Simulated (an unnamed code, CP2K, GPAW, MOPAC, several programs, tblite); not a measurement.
# What cheap methods get right for TlF, part 2 of 2

Aim: run TlF through methods of unlike cost and see what each gets.

Several programs; a static lattice, no spin polarisation. Earlier steps stand in the parts before.

**5. PBE/single-zeta (small basis, GPAW 26.7.0)**

A small atomic basis brings errors of its own in gap and pressure, and the grid adds noise to the pressure.

File run.py:

```python
import json
from ase import Atoms
from gpaw import GPAW, PW, FermiDirac

atoms = Atoms(['Tl', 'F'],
              cell=[[-0.0, 2.756375, 2.756548], [2.756069, -0.0, 2.756548], [2.756069, 2.756375, -0.0]],
              scaled_positions=[[-0.0, -0.0, 0.0], [0.5, 0.5, 0.5]],
              pbc=True)
calc = GPAW(mode='lcao', basis='sz(dzp)', h=0.2, xc='PBE', kpts={'size': (6, 6, 6), 'gamma': True},
            occupations=FermiDirac(0.02), maxiter=100, legacy_gpaw=True, txt='gpaw.txt')
atoms.calc = calc
res = {'energy': atoms.get_potential_energy(force_consistent=True)}
res['electrons'] = calc.get_number_of_electrons()
res['k'] = calc.get_ibz_k_points().tolist()
res['levels'] = [calc.get_eigenvalues(kpt=i).tolist() for i in range(len(res['k']))]
points = [[0.0, 0.0, 0.0], [0.500031, 0.500016, 1.6e-05], [0.500031, 0.250016, -0.249984], [3.1e-05, 1.6e-05, -0.499984], [0.0, -0.5, -0.5], [1.6e-05, -0.375028, -0.624957], [4.7e-05, 0.375059, -0.375012], [0.249976, 0.500024, -0.250048], [0.249944, -0.250063, -0.499992]]
bands = calc.fixed_density(kpts=points, symmetry='off', txt='bands.txt')
res['points'] = [bands.get_eigenvalues(kpt=i).tolist() for i in range(len(points))]
json.dump(res, open('results.json', 'w'))
print('free energy (eV):', round(res['energy'], 5))
```

Launch:

```sh
$ python run.py
```

The program printed (excerpt; [...] marks lines left out):

```text
[...]
    cutoffs:
[...]
  Total Charge: 0.000000
[...]
Number of atoms: 2
[...]
Number of bands in calculation: 13
Number of valence electrons: 20
[...]
iter:   1    -6.343549        c
[...]
iter:   8    -5.155164c       c -4.23c
Converged after 8 iterations.
Dipole moment: (-2.147930, -2.148169, -2.148303) |e|*Ang
Energy contributions relative to reference atoms: (reference = -552759.061057)
Kinetic:        +90.491390
Potential:      -83.018887
External:        +0.000000
XC:             -13.718271
Entropy (-ST):   -0.000000
Local:           +1.090604
SIC:             +0.000000
--------------------------
Free energy:     -5.155164
Extrapolated:    -5.155164
[...]
 Kpt  Band  Eigenvalues  Occupancy
  0     8      1.92167    2.00000
  0     9      1.93208    2.00000
  0    10     13.81024    0.00000
  0    11     13.81141    0.00000
  1     8      1.81422    2.00000
  1     9      2.71104    2.00000
  1    10     11.23749    0.00000
  1    11     12.75217    0.00000
Fermi level: 5.47364
Gap: 1.422 eV
Transition (v -> c):
  (s=0, k=45, n=9, [0.50, 0.50, 0.50]) -> (s=0, k=45, n=10, [0.50, 0.50, 0.50])
No difference between direct/indirect transitions
free energy (eV): -5.15516
```

Gap 1.42 eV.

**6. coarse PBE (low cutoff and mesh, the unnamed code)**

File input.yaml:

```yaml
crystal:
  lattice:
    - [0.0, 2.756374817, 2.7565477168]
    - [2.756068625, 0.0, 2.7565477168]
    - [2.756068625, 2.756374817, 0.0]
  atoms:
    - { symbol: Tl, position: [0.0, 0.0, 0.0] }
    - { symbol: F, position: [0.5, 0.5, 0.5] }
kpoints:
  mp_grid: { grid: [4, 4, 4] }
  band_path:
    path:
      - [0.0, 0.0, 0.0]
      - [0.5000313617, 0.5000156808, 1.56808e-05]
      - [0.5000313617, 0.2500156808, -0.2499843192]
      - [3.13626e-05, 1.56813e-05, -0.4999843187]
      - [0.0, -0.5, -0.5]
      - [1.56768e-05, -0.3750277804, -0.6249565428]
      - [4.70484e-05, 0.375059143, -0.3750120946]
      - [0.2499758104, 0.500023524, -0.2500477136]
      - [0.2499444388, -0.2500633994, -0.4999921618]
    npoints: 1
hamiltonian:
  xc: pbe
scf:
  occupations: { method: fermi_dirac, width: 0.02 }
  n_extra_bands: 4
output:
  forces: true
  stress: true
  eigenvalues: true
basis:
  ecutwfc: 260
```

Launch:

```sh
$ dft run input.yaml --threads 2 --pin off --max-ram 2764MiB --backend cpu --events-out ev --progress --plain --runs-dir out
```

The program printed (excerpt; [...] marks lines left out):

```text
Warning: basis.ecutwfc = 260 eV is below the records' recommended 420 eV, and the density's cutoff is lower with it unless basis.ecutrho_ratio is high enough to keep the records' density cutoff: compare with a run at a higher cutoff
Warning: RAYON_NUM_THREADS=2 ignored (pool sized by the plan → 2); use --threads N
scf.n_extra_bands = 4 over 10 filled bands (N_el = 20.0): the run solves 14 bands
[...]
Pseudopotentials: kind: paw
Pseudopotential: Tl, paw, valence charge 13, recommended cutoff 420 eV (normal), Tl.paw
Pseudopotential: F, paw, valence charge 7, recommended cutoff 420 eV (normal), F.paw
Functional definition: PBE
[...]
Crystal: 2 atoms, lattice volume = 41.882 Å³
Basis set: ecut = 260 eV, 411 PW (Γ), exchange–correlation on 48×48×48 points (8 copies of the dense FFT grid, shifted against one another)
Bands: 14, of which v1, the nominal top of the filled ones, is band 10 counted from 1 (9 counted from 0)
Symmetry: 8 space group operations
Space group: Fmmm (ITA 69), of the structure as read, at distance tolerance 3.5e-5 Å
k-points: 18 of 64
[...]
SCF iter   1: F=—  HF=-12250.681917 eV  |F-HF|=—  |Δ(HF+E_count)|=         —  Δρ=4.85e-2  dr2=3.00e-1  ethr=1.77e-3  ⟨swp⟩=6.2  Hψ=1343  notcnv=0
[...]
SCF iter   7: F=-12250.601434 eV  HF=-12250.601434 eV  |F-HF|=5.52e-9  |Δ(HF+E_count)|=   3.57e-8  Δρ=4.01e-6  dr2=7.59e-9  ethr=5.00e-10  ⟨swp⟩=5.0  Hψ=1027  notcnv=0
[...]
NSCF: frozen V_eff on 9 k-points
SCF converged after 7 iterations
Free energy (F): -12250.601434 eV
[...]
E sigma→0 (E₀):  -12250.601434 eV
Fermi energy:    6.919158 eV
[...]
--- Forces (eV/Å), atoms counted from 1 ---
  atom   1  Tl     0.00000000     0.00000000     0.00000000
  atom   2  F      0.00000000     0.00000000     0.00000000
[...]
--- Stress (GPa, compression-positive) ---
        3.889072       0.000000       0.000000
        0.000000       3.875086       0.000000
        0.000000       0.000000       3.867147
  P = ⅓ Tr σ = 3.8771 GPa (38.771 kbar)
--- Band table (eV; the first three rows and the last of 18) ---
  k-point 0: bands = ["-15.6356", "-3.7277", "-3.7277", "-3.7276", "-3.6119", "-3.6118", "0.9236", "3.1793", "3.1799", "3.1802", "16.0244", "16.0252", "16.0267", "18.2884"]
[...]
```

Run time: 0.41 s. Hardware: 2 threads of Arm Neoverse V2, shared host; peak memory 0.25 GiB.

Gap 1.99 eV; pressure 3.9 GPa.

Further single points at scaled volumes (the reference cell, shape and fractional coordinates held; logs not shown):

```tsv
volume (Å³/atom)	energy (meV/atom, from the lowest)
19.27	91.0
20.10	95.8
20.94	0.0
21.78	33.2
22.62	3.3
23.45	20.4
```

No fit is made from these points.

**7. PBE (plane waves, the unnamed code)**

Edit input.yaml of step 6 so:

```diff
@@ -9,3 +9,3 @@
 kpoints:
-  mp_grid: { grid: [4, 4, 4] }
+  mp_grid: { grid: [8, 8, 8] }
   band_path:
@@ -25,3 +25,3 @@
 scf:
-  occupations: { method: fermi_dirac, width: 0.02 }
+  occupations: { method: fixed }
   n_extra_bands: 4
@@ -31,3 +31 @@
   eigenvalues: true
-basis:
-  ecutwfc: 260
```

Launch:

```sh
$ dft run input.yaml --threads 2 --pin off --max-ram 2764MiB --backend cpu --events-out ev --progress --plain --runs-dir out
```

The program printed (excerpt; [...] marks lines left out):

```text
Warning: RAYON_NUM_THREADS=2 ignored (pool sized by the plan → 2); use --threads N
scf.n_extra_bands = 4 over 10 filled bands (N_el = 20.0): the run solves 14 bands
[...]
[... 4 set-up lines as earlier in the session ...]
[...]
Crystal: 2 atoms, lattice volume = 41.882 Å³
Basis set: ecut = 420 eV, 869 PW (Γ), exchange–correlation on 54×54×54 points (8 copies of the dense FFT grid, shifted against one another)
Bands: 14, of which v1, the nominal top of the filled ones, is band 10 counted from 1 (9 counted from 0)
[... 2 set-up lines as earlier in the session ...]
k-points: 95 of 512
[...]
SCF iter   1: F=—  HF=-12253.092832 eV  |F-HF|=—  |Δ(HF+E_count)|=         —  Δρ=6.52e-4  dr2=1.37e-4  ethr=1.77e-3  ⟨swp⟩=4.0  Hψ=6078  notcnv=0  defer=146
[...]
SCF iter   6: F=-12253.092007 eV  HF=-12253.092007 eV  |F-HF|=1.06e-9  |Δ(HF+E_count)|=   1.90e-8  Δρ=2.18e-6  dr2=1.11e-9  ethr=5.00e-10  ⟨swp⟩=7.3  Hψ=5865  notcnv=0
[...]
NSCF: frozen V_eff on 9 k-points
SCF converged after 6 iterations
Free energy (F): -12253.092007 eV
[...]
E sigma→0 (E₀):  -12253.092007 eV
Fermi energy:    5.984967 eV
[...]
--- Forces (eV/Å), atoms counted from 1 ---
  atom   1  Tl     0.00000000     0.00000000     0.00000000
  atom   2  F      0.00000000     0.00000000     0.00000000
[...]
--- Stress (GPa, compression-positive) ---
        3.606493       0.000000       0.000000
        0.000000       3.600291       0.000000
        0.000000       0.000000       3.596793
  P = ⅓ Tr σ = 3.6012 GPa (36.012 kbar)
--- Band table (eV; the first three rows and the last of 95) ---
  k-point 0: bands = ["-15.2596", "-3.5656", "-3.5656", "-3.5655", "-3.4377", "-3.4374", "0.9601", "3.2610", "3.2613", "3.2615", "16.0235", "16.0244", "16.0260", "18.2444"]
[...]
```

Wall time 1.5 s (2 threads of Arm Neoverse V2, shared host); peak memory 0.32 GiB.

Gap 1.94 eV; pressure 3.6 GPa.

**8. r2SCAN (plane waves, the unnamed code)**

Edit input.yaml of step 7 so:

```diff
@@ -23,3 +23,3 @@
 hamiltonian:
-  xc: pbe
+  xc: r2scan
 scf:
```

Launch:

```sh
$ dft run input.yaml --threads 2 --pin off --max-ram 2764MiB --backend cpu --events-out ev --progress --plain --runs-dir out
```

The program printed (excerpt; [...] marks lines left out):

```text
Warning: RAYON_NUM_THREADS=2 ignored (pool sized by the plan → 2); use --threads N
scf.n_extra_bands = 4 over 10 filled bands (N_el = 20.0): the run solves 14 bands
[...]
[... 1 set-up line as earlier in the session ...]
Pseudopotential: Tl, paw, valence charge 13, recommended cutoff 500 eV (meta_gga), Tl.paw
Pseudopotential: F, paw, valence charge 7, recommended cutoff 500 eV (meta_gga), F.paw
Functional definition: r2SCAN
[...]
Crystal: 2 atoms, lattice volume = 41.882 Å³
Basis set: ecut = 500 eV, 1067 PW (Γ), exchange–correlation on 120×120×120 points (64 copies of the dense FFT grid, shifted against one another)
Bands: 14, of which v1, the nominal top of the filled ones, is band 10 counted from 1 (9 counted from 0)
[... 2 set-up lines as earlier in the session ...]
k-points: 95 of 512
[...]
SCF iter   1: F=—  HF=-12269.072213 eV  |F-HF|=—  |Δ(HF+E_count)|=         —  Δρ=9.61e-3  dr2=3.47e-2  dr2_τ=2.58e-2  ethr=1.77e-3  ⟨swp⟩=4.5  Hψ=6373  notcnv=0  defer=168
[...]
SCF iter   7: F=-12269.080322 eV  HF=-12269.080322 eV  |F-HF|=1.29e-9  |Δ(HF+E_count)|=   2.09e-8  Δρ=2.25e-6  dr2=1.95e-9  dr2_τ=8.79e-11  ethr=5.00e-10  ⟨swp⟩=6.9  Hψ=6289  notcnv=0
[...]
NSCF: frozen V_eff on 9 k-points
SCF converged after 7 iterations
Free energy (F): -12269.080322 eV
[...]
E sigma→0 (E₀):  -12269.080322 eV
Fermi energy:    5.631440 eV
[...]
--- Forces (eV/Å), atoms counted from 1 ---
  atom   1  Tl     0.00000000     0.00000000     0.00000000
  atom   2  F      0.00000000     0.00000000     0.00000000
[...]
--- Stress (GPa, compression-positive) ---
        1.224066       0.000000       0.000000
        0.000000       1.218186       0.000000
        0.000000       0.000000       1.214870
  P = ⅓ Tr σ = 1.2190 GPa (12.190 kbar)
--- Band table (eV; the first three rows and the last of 95) ---
  k-point 0: bands = ["-16.9045", "-4.2636", "-4.2635", "-4.2635", "-4.1195", "-4.1193", "0.6519", "2.7516", "2.7519", "2.7521", "16.2259", "16.2269", "16.2285", "18.2166"]
[...]
```

It took 3.7 s on 2 threads of Arm Neoverse V2, shared host; peak memory 0.46 GiB.

Gap 2.27 eV; pressure 1.2 GPa.

**9. The ladder**

Run the same way but not shown above: PM6, PBE/DZVP, PBE/SZV, GLLB-SC.

Gap and time are those of the single point on the reference cell; the volume comes from each method's relaxation, or else from its energy curve; the modulus is at fixed shape. Times are rough (shared host). GLLB-SC's gap includes its derivative discontinuity.

```tsv
method	kind	gap (eV)	volume (Å³/atom)	B₀ (GPa)	atoms computed	CPU time
PM6	semi-empirical	2.48	–	–	64	–
PM7	semi-empirical	9.36	–	–	64	–
GFN1-xTB (tblite)	tight binding	1.72	20.39	63	64	–
GFN2-xTB (tblite)	tight binding	3.99	–	–	64	–
PBE/DZVP	small basis	1.90	23.14	33	2	–
PBE/single-zeta	small basis	1.42	–	–	2	–
PBE/SZV	small basis	1.48	23.21	41	2	–
coarse PBE	low cutoff and mesh	1.99	–	–	2	0.69 s
GLLB-SC	model potential	4.11	–	–	2	–
PBE	plane waves	1.94	–	–	2	2.9 s
r2SCAN	plane waves	2.27	–	–	2	7.2 s
```

**10. Summary of results**

This closing draws on all 2 parts.

| quantity | value |
| --- | --- |
| r2SCAN | gap 2.27 eV |
| gap: nearest and farthest of the other methods | PM6 (+0.21 eV), PM7 (+7.08 eV) |

What this shows: Among the 9 methods compared for the gap (full PBE left aside), PM6 is nearest to r2SCAN and PM7 farthest. A minimal basis or a coarse cutoff and mesh shifts results by its own error, so closeness to r2SCAN can be chance. Cluster runs see only the k-points that fold onto the zone centre, so their gaps can miss the band edges. GLLB-SC is compared with its derivative discontinuity added. No r2SCAN modulus is at hand, so moduli aren't ranked. Spin-orbit coupling is left out throughout.
